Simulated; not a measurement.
# C2H3NOSe: single points with varied inputs

How do the results and run time of C2H3NOSe respond when the settings are drawn wide?

Method: the settings change from run to run; program: unnamed code, Gaussian basis.

### Step 1. The relaxed structure

The structure was relaxed beforehand with PBE0-D4 in a triple-zeta def2 set.

8 atoms, charge 0, spin multiplicity 1.

Atoms are counted from 1 here; the program's logs count them from 0.

Bond lengths: N1–C2 1.364 Å, N1–H6 1.008 Å, N1–H7 1.009 Å, C2–Se3 2.175 Å, C2–C4 1.458 Å, C2–H8 1.083 Å, Se3–C4 1.886 Å, C4–O5 1.190 Å. Angles: C2–N1–H6 116.6°, C2–N1–H7 116.3°, H6–N1–H7 113.2°, N1–C2–Se3 123.7°, N1–C2–C4 121.4°, N1–C2–H8 116.4°, Se3–C2–C4 58.6°, Se3–C2–H8 105.3°, C4–C2–H8 117.8°, C2–Se3–C4 41.3°, C2–C4–Se3 80.0°, C2–C4–O5 139.3°, Se3–C4–O5 140.4°.

Geometry (Å):

```
N    -0.8978    0.7172    0.4149
C     0.1381   -0.1698    0.4188
Se    0.2489   -1.9015   -0.8919
C     1.0930   -0.2286   -0.6819
O     1.8961    0.4667   -1.2172
H    -1.6894    0.4896    0.9960
H    -1.1595    1.0945   -0.4831
H     0.4629   -0.5253    1.3888
```

### Step 2. LC-wPBE/aug-cc-pVDZ

Options: multiplicity 3, density fitting with cc-pVTZ-jkfit.

Contents of in.yaml:

```yaml
crystal:
  periodic: [false, false, false]
  atoms:
    - {symbol: N, position_ang: [-0.897845, 0.717190, 0.414890]}
    - {symbol: C, position_ang: [0.138122, -0.169790, 0.418815]}
    - {symbol: Se, position_ang: [0.248943, -1.901546, -0.891910]}
    - {symbol: C, position_ang: [1.092975, -0.228550, -0.681907]}
    - {symbol: O, position_ang: [1.896118, 0.466712, -1.217200]}
    - {symbol: H, position_ang: [-1.689373, 0.489609, 0.995956]}
    - {symbol: H, position_ang: [-1.159511, 1.094488, -0.483064]}
    - {symbol: H, position_ang: [0.462871, -0.525311, 1.388819]}
basis:
  gaussian: {orbitals: aug-cc-pVDZ, fitting: {mean_field: cc-pVTZ-jkfit}}
magnetization: {spin_polarized: true, initial_magnetization: 2}
hamiltonian: {xc: {name: LC-wPBE}}
output: {forces: true}
```

Started as:

```
> dft run in.yaml --threads 4 --pin off --events-out ev --progress --plain --max-ram 10444MiB
```

The program printed, cut to the lines that bear on the results:

```text
Functional definition: LC-wPBE
  name "LC-wPBE"
  cite "Vydrov & Scuseria, J. Chem. Phys. 125, 234109 (2006) doi:10.1063/1.2409292"
  cite "Heyd & Scuseria, J. Chem. Phys. 120, 7274 (2004) doi:10.1063/1.1668634"
  cite "Ernzerhof & Perdew, J. Chem. Phys. 109, 3313 (1998) doi:10.1063/1.476928"
  cite "Perdew, Burke & Ernzerhof, Phys. Rev. Lett. 77, 3865 (1996) doi:10.1103/PhysRevLett.77.3865"
  parent pbe
[...]
613 factors; integrals over basis functions are off by at most 1.7e-1 eV
613 factors; integrals over basis functions are off by at most 4.9e-3 eV
[...]
mean field -70992.38134149 eV, -2608.9218939352 hartree, gradient 5.1e-6 eV, S^2 2.009894; 6 other end points of the search recorded, 0 dependent functions left out
[...]
reference -70992.38134150 eV, -2608.9218939356 hartree; 33, 31 occupied and 122, 124 virtual orbitals, 613 factors
Total energy: -70992.38134150 eV, -2608.9218939356 hartree
Atom 0 at    -0.897845     0.717190     0.414890 Å, force    -0.322204     0.241968    -0.263052 eV/Å
Atom 1 at     0.138122    -0.169790     0.418815 Å, force     0.239105     3.960134     3.101041 eV/Å
Atom 2 at     0.248943    -1.901546    -0.891910 Å, force     0.710849    -3.194814    -3.010699 eV/Å
Atom 3 at     1.092975    -0.228550    -0.681907 Å, force    -0.642845    -1.826271     0.342427 eV/Å
Atom 4 at     1.896118     0.466712    -1.217200 Å, force     0.284100     0.810520    -0.412047 eV/Å
Atom 5 at    -1.689373     0.489609     0.995956 Å, force    -0.087029     0.166774     0.304202 eV/Å
Atom 6 at    -1.159511     1.094488    -0.483064 Å, force    -0.096289     0.102947    -0.185160 eV/Å
Atom 7 at     0.462871    -0.525311     1.388819 Å, force    -0.085687    -0.261258     0.123288 eV/Å
Dipole moment:    -0.743538     0.116870     0.480785 e Å
```

It took 10 s on 4 threads of Arm Neoverse V2, shared host; peak memory 0.49 GiB.

Largest force 5.036 eV/Å, dipole 4.29 D, ⟨S²⟩ 2.010.

### Step 3. revPBE/def2-SVPD

This run has charge +1, multiplicity 2, the search for lower states set to full.

Edit in.yaml of step 2 so:

```diff
@@ -12,5 +12,6 @@
 basis:
-  gaussian: {orbitals: aug-cc-pVDZ, fitting: {mean_field: cc-pVTZ-jkfit}}
-magnetization: {spin_polarized: true, initial_magnetization: 2}
-hamiltonian: {xc: {name: LC-wPBE}}
-output: {forces: true}
+  gaussian: {orbitals: def2-SVPD}
+total_charge: 1
+magnetization: {spin_polarized: true, initial_magnetization: 1}
+hamiltonian: {xc: {name: revPBE}}
+scf: {lower_state_search: full}
```

Same command.

The program printed, cut to the lines that bear on the results:

```text
Functional definition: revPBE
  name "revPBE"
  cite "Zhang & Yang, Phys. Rev. Lett. 80, 890 (1998) doi:10.1103/PhysRevLett.80.890"
  cite "Perdew, Burke & Ernzerhof, Phys. Rev. Lett. 77, 3865 (1996) doi:10.1103/PhysRevLett.77.3865"
[...]
1341 factors; their error is unknown
[...]
mean field -70981.38113867 eV, -2608.5176439379 hartree, gradient 1.4e-5 eV, S^2 0.756266; 9 other end points of the search recorded, 0 dependent functions left out
reference -70981.38122364 eV, -2608.5176470607 hartree; 32, 31 occupied and 116, 117 virtual orbitals, 1341 factors
Total energy: -70981.38122364 eV, -2608.5176470607 hartree
```

It took 12 s on 4 threads of Arm Neoverse V2, shared host; peak memory 0.43 GiB.

⟨S²⟩ 0.756.

### Step 4. revPBE/cc-pVDZ

This run has multiplicity 3, density fitting with cc-pVTZ-jkfit, D3(BJ) with three-body dispersion.

Edit in.yaml of step 3 so:

```diff
@@ -12,6 +12,4 @@
 basis:
-  gaussian: {orbitals: def2-SVPD}
-total_charge: 1
-magnetization: {spin_polarized: true, initial_magnetization: 1}
-hamiltonian: {xc: {name: revPBE}}
-scf: {lower_state_search: full}
+  gaussian: {orbitals: cc-pVDZ, fitting: {mean_field: cc-pVTZ-jkfit}}
+magnetization: {spin_polarized: true, initial_magnetization: 2}
+hamiltonian: {xc: {name: revPBE}, dispersion: d3bjatm}
```

Same command.

The program printed, cut to the lines that bear on the results:

```text
Functional definition: revPBE
  name "revPBE"
  cite "Zhang & Yang, Phys. Rev. Lett. 80, 890 (1998) doi:10.1103/PhysRevLett.80.890"
  cite "Perdew, Burke & Ernzerhof, Phys. Rev. Lett. 77, 3865 (1996) doi:10.1103/PhysRevLett.77.3865"
[...]
613 factors; integrals over basis functions are off by at most 1.0e-1 eV
[...]
mean field -70998.03340185 eV, -2609.1296033226 hartree, gradient 1.6e-5 eV, S^2 2.004859; 8 other end points of the search recorded, 0 dependent functions left out
reference -70998.03343767 eV, -2609.1296046387 hartree; 33, 31 occupied and 65, 67 virtual orbitals, 613 factors
Total energy: -70998.50027481 eV, -2609.1467605874 hartree
```

It took 4.2 s on 4 threads of Arm Neoverse V2, shared host.

⟨S²⟩ 2.005.

### Step 5. B3LYP/def2-SVPD

Options: atoms shaken by 0.08 Å, relativity set to scalar.

Contents of in.yaml:

```yaml
crystal:
  periodic: [false, false, false]
  atoms:
    - {symbol: N, position_ang: [-1.000850, 0.760835, 0.272053]}
    - {symbol: C, position_ang: [0.160338, -0.148762, 0.389792]}
    - {symbol: Se, position_ang: [0.229072, -1.983032, -0.864351]}
    - {symbol: C, position_ang: [1.061198, -0.199239, -0.709635]}
    - {symbol: O, position_ang: [1.925512, 0.523874, -1.261763]}
    - {symbol: H, position_ang: [-1.694584, 0.537118, 0.874583]}
    - {symbol: H, position_ang: [-1.184435, 1.083210, -0.519474]}
    - {symbol: H, position_ang: [0.433091, -0.535131, 1.354586]}
basis:
  gaussian: {orbitals: def2-SVPD}
hamiltonian: {xc: {name: B3LYP}, pseudopotentials: {relativity: scalar}}
output: {forces: true}
```

The command is unchanged.

The program printed, cut to the lines that bear on the results:

```text
Functional definition: B3LYP
  name "B3LYP"
  cite "Stephens, Devlin, Chabalowski & Frisch, J. Phys. Chem. 98, 11623 (1994) doi:10.1021/j100096a001"
  cite "Becke, Phys. Rev. A 38, 3098 (1988) doi:10.1103/PhysRevA.38.3098"
  cite "Lee, Yang & Parr, Phys. Rev. B 37, 785 (1988) doi:10.1103/PhysRevB.37.785"
  cite "Vosko, Wilk & Nusair, Can. J. Phys. 58, 1200 (1980) doi:10.1139/p80-159"
[...]
1449 factors; integrals over basis functions are off by at most 1.0e-3 eV
[...]
mean field -71596.34266353 eV, -2631.1170631407 hartree, gradient 3.9e-5 eV, S^2 0.000000; 0 other end points of the search recorded, 0 dependent functions left out
[...]
reference -71596.34293369 eV, -2631.1170730688 hartree; 32, 32 occupied and 116, 116 virtual orbitals, 1449 factors
Total energy: -71596.34293369 eV, -2631.1170730688 hartree
Relativity: scalar
Atom 0 at    -1.000850     0.760835     0.272053 Å, force     7.636507    -4.955832     7.890391 eV/Å
Atom 1 at     0.160338    -0.148762     0.389792 Å, force    -3.628331     1.797729    -0.947047 eV/Å
Atom 2 at     0.229072    -1.983032    -0.864351 Å, force     0.519424     1.188793    -0.025793 eV/Å
Atom 3 at     1.061198    -0.199239    -0.709635 Å, force     3.673488     1.332464    -2.326696 eV/Å
Atom 4 at     1.925512     0.523874    -1.261763 Å, force    -3.142595    -2.557762     1.727654 eV/Å
Atom 5 at    -1.694584     0.537118     0.874583 Å, force    -2.935871    -0.609585     2.071748 eV/Å
Atom 6 at    -1.184435     1.083210    -0.519474 Å, force    -2.176229     3.530987    -8.995165 eV/Å
Atom 7 at     0.433091    -0.535131     1.354586 Å, force     0.053609     0.273206     0.604909 eV/Å
Dipole moment:    -0.682783     0.013953     0.518899 e Å
```

Run time: 2.2 s. Hardware: 4 threads of Arm Neoverse V2, shared host; peak memory 0.41 GiB.

Largest force 12.047 eV/Å, dipole 4.12 D.

### Step 6. B2PLYP/def2-SVPD

Set apart from the defaults: a point charge of 1.00 e beside it, relativity set to none, high accuracy.

Contents of in.yaml:

```yaml
crystal:
  periodic: [false, false, false]
  atoms:
    - {symbol: N, position_ang: [-0.897845, 0.717190, 0.414890]}
    - {symbol: C, position_ang: [0.138122, -0.169790, 0.418815]}
    - {symbol: Se, position_ang: [0.248943, -1.901546, -0.891910]}
    - {symbol: C, position_ang: [1.092975, -0.228550, -0.681907]}
    - {symbol: O, position_ang: [1.896118, 0.466712, -1.217200]}
    - {symbol: H, position_ang: [-1.689373, 0.489609, 0.995956]}
    - {symbol: H, position_ang: [-1.159511, 1.094488, -0.483064]}
    - {symbol: H, position_ang: [0.462871, -0.525311, 1.388819]}
basis:
  gaussian: {orbitals: def2-SVPD, point_charges: [{charge: 1.00, position_ang: [6.689, -0.435, -0.006]}]}
hamiltonian: {xc: {name: B2PLYP}, pseudopotentials: {relativity: none}}
accuracy: high
```

The command is unchanged.

The program printed, cut to the lines that bear on the results:

```text
Functional definition: B2PLYP
  name "B2PLYP"
  cite "Grimme, J. Chem. Phys. 124, 034108 (2006) doi:10.1063/1.2148954"
  cite "Becke, Phys. Rev. A 38, 3098 (1988) doi:10.1103/PhysRevA.38.3098"
  cite "Lee, Yang & Parr, Phys. Rev. B 37, 785 (1988) doi:10.1103/PhysRevB.37.785"
[...]
2916 factors; integrals over basis functions are off by at most 4.8e-9 eV
[...]
mean field -70973.14977940 eV, -2608.2151470644 hartree, gradient 2.2e-8 eV, S^2 0.000000; 0 other end points of the search recorded, 0 dependent functions left out
13 core orbitals not correlated: weight in the atoms' cores, before any rotation towards them, 1.000 or more for the frozen orbitals, at most 0.000 for the correlated occupied ones
reference -70973.14980452 eV, -2608.2151479874 hartree; 19, 19 occupied and 116, 116 virtual orbitals, 2916 factors
second order -29.93848231 eV of doubles, -0.00000000 eV of singles
Total energy: -70981.23319475 eV, -2608.5122070990 hartree
```

It took 8 s on 4 threads of Arm Neoverse V2, shared host; peak memory 0.74 GiB.

[end of part 1 of 2]
